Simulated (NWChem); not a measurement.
# CsI (SMILES [I][Cs]) at HF/def2-TZVP (core potential)

Aim: a structure relaxation of CsI. 

The calculation is run with NWChem 7.3.0.

1 further run of the same task is left out (set aside as unsound or not needed).

**The experiment to reproduce.**

Huber and Herzberg, Constants of Diatomic Molecules quotes, for the gas: bond length 3.31519 Å; harmonic wavenumber 119.178 cm⁻¹.

The results are compared with them further down.

## Step 1: Starting point

CsI: 2 atoms, total charge 0, spin state singlet. SMILES: `[I][Cs]`. The bond length is the measured one. The run starts from this shape.

Bond lengths: I1–Cs2 3.315 Å.

## Step 2: A structure relaxation at HF/def2-TZVP (core potential)

input.nw reads:

```
start input
memory stack 880 mb heap 220 mb global 1100 mb

geometry
I     0.000000    0.000000    0.000000
Cs    0.000000    0.000000    3.315192
end

basis spherical bse
* library def2-TZVP
end

ecp bse
I library def2-TZVP
Cs library def2-TZVP
end

scf
thresh 1e-08
maxiter 80
noprint "final vectors analysis"
end

driver
tight
maxiter 40
end

task scf optimize
task scf frequencies
```

Started as:

```bash
$ nwchem input.nw > input.out
```

Output:

```text
Northwest Computational Chemistry Package (NWChem) 7.3.0
             --------------------------------------------------------

           Job information
           ---------------

    nwchem branch   = 7.3.0
    use scalapack   = T
    input           = input.nw
    prefix          = input.
    data base       = ./input.db
    status          = startup
    nproc           =        1

           Memory information
           ------------------

    heap     =     28835840 doubles =      220.0 Mbytes
    stack    =    115343357 doubles =      880.0 Mbytes
    global   =    144179200 doubles =     1100.0 Mbytes (distinct from heap & stack)
    total    =    288358397 doubles =     2200.0 Mbytes
    verify   = yes
    hardfail = no

           Directory information
           ---------------------

  0 permanent = .
  0 scratch   = .

                                NWChem Input Module
                                -------------------

 Scaling coordinates for geometry "geometry" by  1.889725989
 (inverse scale =  0.529177249)

 ORDER OF PRIMARY AXIS IS BEING SET TO 4
 C4V symmetry detected

          ------
          auto-z
          ------
  no constraints, skipping    0.0000000000000000
  no constraints, skipping    0.0000000000000000

                             Geometry "geometry" -> ""
                             -------------------------

 Output coordinates in angstroms (scale by  1.889725989 to convert to a.u.)

  No.       Tag          Charge          X              Y              Z
 ---- ---------------- ---------- -------------- -------------- --------------
    1 I                   53.0000     0.00000000     0.00000000    -1.68829222
    2 Cs                  55.0000     0.00000000     0.00000000     1.62689978

      Atomic Mass
      -----------

      I                126.900400
      Cs               132.905100

 Effective nuclear repulsion energy (a.u.)     465.2978412213

            Nuclear Dipole moment (a.u.)
            ----------------------------
        X                 Y               Z
 ---------------- ---------------- ----------------
     0.0000000000     0.0000000000    -0.0000000000

      Symmetry information
      --------------------

 Group name             C4v
 Group number             18
 Group order               8
 No. of unique centers     2

      Symmetry unique atoms

     1    2

                                Z-matrix (autoz)
                                --------

 Units are Angstrom for bonds and degrees for angles

      Type          Name      I     J     K     L     M      Value
      ----------- --------  ----- ----- ----- ----- ----- ----------
    1 Stretch                  1     2                       3.31519

            XYZ format geometry
            -------------------
     2
 geometry
 I                     0.00000000     0.00000000    -1.68829222
 Cs                    0.00000000     0.00000000     1.62689978

 ==============================================================================
                                internuclear distances
 ------------------------------------------------------------------------------
       center one      |      center two      | atomic units |  angstroms
 ------------------------------------------------------------------------------
    2 Cs               |   1 I                |     6.26480  |     3.31519
 ------------------------------------------------------------------------------
                         number of included internuclear distances:          1
 ==============================================================================

 Summary of "ao basis" -> "" (spherical)
 ------------------------------------------------------------------------------
       Tag                 Description            Shells   Functions and Types
 ---------------- ------------------------------  ------  ---------------------
 *                         def2-TZVP                  on all atoms

                 ECP       "ecp basis" -> "" (cartesian)
                -----
  [basis functions not shown]

                           NWChem Geometry Optimization
                           ----------------------------

  no constraints, skipping    0.0000000000000000
 maximum gradient threshold         (gmax) =   0.000015
 rms gradient threshold             (grms) =   0.000010
 maximum cartesian step threshold   (xmax) =   0.000060
 rms cartesian step threshold       (xrms) =   0.000040
 fixed trust radius                (trust) =   0.300000
 maximum step size to saddle      (sadstp) =   0.100000
 energy precision                  (eprec) =   1.0D-07
 maximum number of steps          (nptopt) =   40
 initial hessian option           (inhess) =    0
 line search option               (linopt) =    1
 hessian update option            (modupd) =    1
 saddle point option              (modsad) =    0
 initial eigen-mode to follow     (moddir) =    0
 initial variable to follow       (vardir) =    0
 follow first negative mode     (firstneg) =    T
 apply conjugacy                    (opcg) =    F
 source of zmatrix                         =   autoz

          -------------------
          Energy Minimization
          -------------------

 Names of Z-matrix variables
    1

 Variables with the same non-blank name are constrained to be equal

 Using diagonal initial Hessian
 Scaling for Hessian diagonals: bonds = 1.00  angles = 0.25  torsions = 0.10

          --------
          Step   0
          --------

                         Geometry "geometry" -> "geometry"
                         ---------------------------------

 Output coordinates in angstroms (scale by  1.889725989 to convert to a.u.)

[... 13 lines left out ...]
            Nuclear Dipole moment (a.u.)
[... 71 lines left out ...]
 2-e energy   =     269.373854
[... 32 lines left out ...]
 Final Fock-matrix accuracy:          1.000E-10
[... 14 lines left out ...]
      One-electron energy =   -625.429549134471
[... 5 lines left out ...]
       Symmetry analysis of molecular orbitals - final
[... 100 lines left out ...]
@    0    -316.61401260  0.0D+00  0.00996  0.00996  0.00000  0.00000     12.3
[... 71 lines left out ...]
 Final Fock-matrix accuracy:          1.000E-10
[... 12 lines left out ...]
      One-electron energy =   -625.277574169895
[... 5 lines left out ...]
       Symmetry analysis of molecular orbitals - final
[... 78 lines left out ...]
 new step= 4.00                   predicted energy=   -316.614490
[... 100 lines left out ...]
 Convergence threshold     :          1.000E-08
[... 14 lines left out ...]
         Total SCF energy =   -316.614491393944
[... 2 lines left out ...]
 Nuclear repulsion energy =     35.605635108355
[... 104 lines left out ...]
@    1    -316.61449139 -4.8D-04  0.00767  0.00767  0.01571  0.02721     31.5
[... 71 lines left out ...]
 Final Fock-matrix accuracy:          1.000E-10
[... 13 lines left out ...]
      One-electron energy =   -622.871095340680
[... 5 lines left out ...]
       Symmetry analysis of molecular orbitals - final
[... 78 lines left out ...]
 new step= 1.14                   predicted energy=   -316.615293
[... 100 lines left out ...]
 Convergence threshold     :          1.000E-08
[... 13 lines left out ...]
         Total SCF energy =   -316.615302844331
[... 2 lines left out ...]
 Nuclear repulsion energy =     34.466433042231
[... 104 lines left out ...]
@    2    -316.61530284 -8.1D-04  0.00049  0.00049  0.06029  0.10443     47.8
[... 71 lines left out ...]
 Final Fock-matrix accuracy:          1.000E-10
[... 12 lines left out ...]
      One-electron energy =   -622.453156819777
[... 5 lines left out ...]
       Symmetry analysis of molecular orbitals - final
[... 78 lines left out ...]
 new step= 1.19                   predicted energy=   -316.615307
[... 100 lines left out ...]
 Convergence threshold     :          1.000E-08
[... 13 lines left out ...]
         Total SCF energy =   -316.615306998283
[... 2 lines left out ...]
 Nuclear repulsion energy =     34.376967853194
[... 104 lines left out ...]
@    3    -316.61530700 -4.2D-06  0.00000  0.00000  0.00490  0.00849     62.3
[... 72 lines left out ...]
 Final Fock-matrix accuracy:          1.000E-10
[... 11 lines left out ...]
      One-electron energy =   -622.423964417906
[... 5 lines left out ...]
       Symmetry analysis of molecular orbitals - final
[... 78 lines left out ...]
 new step= 1.00                   predicted energy=   -316.615307
[... 77 lines left out ...]
         Total SCF energy =   -316.615307001471
[... 42 lines left out ...]
@    4    -316.61530700 -3.2D-09  0.00000  0.00000  0.00002  0.00004     69.0
[... 110 lines left out ...]
         Quadratically convergent ROHF
[... 10 lines left out ...]
       Final RHF  results
[... 4 lines left out ...]
      Two-electron energy =    271.432072379097
[... 72 lines left out ...]
 stpr_wrt_fd_dipole: overwrite of existing file./input.fd_ddipole
[... 38 lines left out ...]
 Derivative Dipole
[... 3 lines left out ...]
 d_dipole_x/<atom=   1,y> =    -0.0000     [   -0.0000]
[... 2 lines left out ...]
 d_dipole_x/<atom=   2,y> =     0.0000     [    0.0000]
[... 3 lines left out ...]
 d_dipole_y/<atom=   1,x> =    -0.0000     [   -0.0000]
[... 2 lines left out ...]
 d_dipole_y/<atom=   2,x> =     0.0000     [    0.0000]
[... 3 lines left out ...]
 Z vector of derivative dipole (au) [debye/angstrom]
[... 2 lines left out ...]
 d_dipole_z/<atom=   1,z> =    -1.1705     [   -5.6222]
[... 2 lines left out ...]
 d_dipole_z/<atom=   2,z> =     1.1705     [    5.6222]
[... 18 lines left out ...]
          ----------------------------------------------------
          MASS-WEIGHTED NUCLEAR HESSIAN (Hartree/Bohr/Bohr/Kamu)
          ----------------------------------------------------

               1            2            3            4            5            6
   ----- ----- ----- ----- -----
    1   -5.06977D-07
    2    2.24947D-17 -5.06965D-07
    3    2.85582D-16 -9.00000D-16  2.22756D-01
    4    4.95438D-07 -1.73219D-17 -4.81870D-16 -4.84117D-07
    5   -2.29390D-17  4.95437D-07  9.33996D-16  2.20787D-17 -4.84117D-07
    6   -5.00295D-16  1.03858D-15 -2.17665D-01  6.15453D-16 -9.39810D-16  2.12691D-01

          -------------------------------------------------
          NORMAL MODE EIGENVECTORS IN CARTESIAN COORDINATES
          -------------------------------------------------
                 (Frequencies expressed in cm-1)

                    1           2           3           4           5           6

 Frequency         -0.16       -0.16       -0.00        0.00        0.00      107.27

           1     0.06349     0.00000     0.00000     0.06204     0.00000     0.00000
[... 4 lines of this table left out ...]
           6     0.00000     0.00000    -0.06204     0.00000     0.00000     0.06062

 ----------------------------------------------------------------------------
 Normal Eigenvalue ||         Derivative Dipole Moments (debye/angs)
  Mode   [cm**-1]  ||      [d/dqX]             [d/dqY]           [d/dqZ]
 ------ ---------- || ------------------ ------------------ -----------------
    1       -0.162 ||      -0.470              -0.000            -0.000
    2       -0.162 ||      -0.000              -0.470            -0.000
    3       -0.005 ||       0.000               0.000            -0.000
    4        0.001 ||      -0.000              -0.000             0.000
    5        0.001 ||       0.000              -0.000            -0.000
    6      107.268 ||      -0.000               0.000             0.698
 ----------------------------------------------------------------------------

 ----------------------------------------------------------------------------
 Normal Eigenvalue ||                 Infra Red Intensities
  Mode   [cm**-1]  || [atomic units] [(debye/angs)**2] [(KM/mol)] [arbitrary]
 ------ ---------- || -------------- ----------------- ---------- -----------
    1       -0.162 ||    0.009569           0.221         9.328      14.267
    2       -0.162 ||    0.009569           0.221         9.328      14.267
    3       -0.005 ||    0.000000           0.000         0.000       0.000
    4        0.001 ||    0.000000           0.000         0.000       0.000
    5        0.001 ||    0.000000           0.000         0.000       0.000
    6      107.268 ||    0.021105           0.487        20.574      31.467
 ----------------------------------------------------------------------------

        Vibrational analysis via the FX method
  --- with translations and rotations projected out ---
  --- via the Eckart algorithm                      ---
 Dependent rotation vector no.                    3
  found in ECKART; assuming linear geometry
 Projected Nuclear Hessian trans-rot subspace norm:2.7083D-35
                         (should be close to zero!)

          --------------------------------------------------------
          MASS-WEIGHTED PROJECTED HESSIAN (Hartree/Bohr/Bohr/Kamu)
          --------------------------------------------------------

               1            2            3            4            5            6
   ----- ----- ----- ----- -----
    1    0.00000D+00
    2   -3.03534D-33  0.00000D+00
    3   -9.71309D-32  1.94262D-31  2.22756D-01
    4    0.00000D+00  0.00000D+00  7.11835D-32  0.00000D+00
    5    0.00000D+00  0.00000D+00 -1.77959D-31  0.00000D+00  0.00000D+00
    6    9.49113D-32 -1.89823D-31 -2.17665D-01  0.00000D+00  1.85485D-31  2.12691D-01

 center of mass
 --------------
 x =   0.00000000 y =   0.00000000 z =   0.01762928

 moments of inertia (a.u.)
 ------------------
        2780.967218695140           0.000000000000           0.000000000000
           0.000000000000        2780.967218695140           0.000000000000
           0.000000000000           0.000000000000           0.000000000000

 Rotational Constants
 --------------------
 A=   0.000000 cm-1  (  0.000000 K)
 B=   0.021647 cm-1  (  0.031145 K)
 C=   0.021647 cm-1  (  0.031145 K)

 Temperature                      =   298.15K
 frequency scaling parameter      =   1.0000

 Linear Molecule

 Zero-Point correction to Energy  =    0.153 kcal/mol  (  0.000244 au)
 Thermal correction to Energy     =    2.086 kcal/mol  (  0.003324 au)
 Thermal correction to Enthalpy   =    2.678 kcal/mol  (  0.004268 au)

 Total Entropy                    =   66.055 cal/mol-K
   - Translational                =   42.545 cal/mol-K (mol. weight = 259.8055)
   - Rotational                   =   20.194 cal/mol-K (symmetry #  =        1)
   - Vibrational                  =    3.316 cal/mol-K

 Cv (constant volume heat capacity) =    6.908 cal/mol-K
   - Translational                  =    2.979 cal/mol-K
   - Rotational                     =    1.986 cal/mol-K
   - Vibrational                    =    1.943 cal/mol-K

          -------------------------------------------------
          NORMAL MODE EIGENVECTORS IN CARTESIAN COORDINATES
          -------------------------------------------------
             (Projected Frequencies expressed in cm-1)

                    1           2           3           4           5           6

 P.Frequency        0.00        0.00        0.00        0.00        0.00      107.27

           1     0.08877     0.00000     0.00000     0.00000     0.00000     0.00000
[... 4 lines of this table left out ...]
           6     0.00000     0.00000     0.00000     0.00000    -0.06204     0.06062

 ----------------------------------------------------------------------------
 Normal Eigenvalue ||    Projected Derivative Dipole Moments (debye/angs)
  Mode   [cm**-1]  ||      [d/dqX]             [d/dqY]           [d/dqZ]
 ------ ---------- || ------------------ ------------------ -----------------
    1        0.000 ||      -0.336              -0.000            -0.000
    2        0.000 ||      -0.000              -0.336            -0.000
    3        0.000 ||       0.328               0.000             0.000
    4        0.000 ||       0.000               0.328             0.000
    5        0.000 ||       0.000               0.000             0.000
    6      107.268 ||      -0.000               0.000             0.698
 ----------------------------------------------------------------------------

 ----------------------------------------------------------------------------
 Normal Eigenvalue ||           Projected Infra Red Intensities
  Mode   [cm**-1]  || [atomic units] [(debye/angs)**2] [(KM/mol)] [arbitrary]
 ------ ---------- || -------------- ----------------- ---------- -----------
    1        0.000 ||    0.004895           0.113         4.772       7.298
    2        0.000 ||    0.004895           0.113         4.772       7.298
    3        0.000 ||    0.004674           0.108         4.556       6.968
    4        0.000 ||    0.004674           0.108         4.556       6.968
    5        0.000 ||    0.000000           0.000         0.000       0.000
    6      107.268 ||    0.021105           0.487        20.574      31.467
 ----------------------------------------------------------------------------

 vib:animation  F

 Task  times  cpu:       27.3s     wall:       27.3s
 Total times  cpu:       96.3s     wall:       96.3s
```

It took 97 s on 1 thread of Intel Xeon 6975P-C (Granite Rapids), shared host; peak memory 0.13 GiB.

Steps, from the record of the run:

```csv
step,energy from the first frame kept (eV)
0,0.0000
1,-0.0130
2,-0.0351
3,-0.0352
4,-0.0352
```

After the run. Bond lengths: I1–Cs2 3.464 Å.

## Step 3: Outcome

At HF/def2-TZVP (core potential):

| quantity | value |
| --- | --- |
| total energy at the end | -316.61531 Eh |
| dipole moment | 13.11 D |
| bond length | 3.464 Å |
| harmonic wavenumber | 107 cm⁻¹ |
| zero-point energy | 0.6 kJ/mol |
| ideal-gas entropy at 298.15 K (symmetry number 1 as used) | 66.1 cal/(mol K) |

What this shows: At the final geometry: Bond lengths: I1–Cs2 3.464 Å. The one mode is real, so the shape is a minimum at this level. The optimisation took 5 steps and changed the energy by -0.035 eV. Experiment gives 3.315 Å for the bond length (Huber and Herzberg, Constants of Diatomic Molecules), so the computed value is 0.148 Å (4 %) too high. The measured harmonic wavenumber is 119 cm⁻¹ (Huber and Herzberg, Constants of Diatomic Molecules); the computed value is 12 cm⁻¹ (10 %) too low.
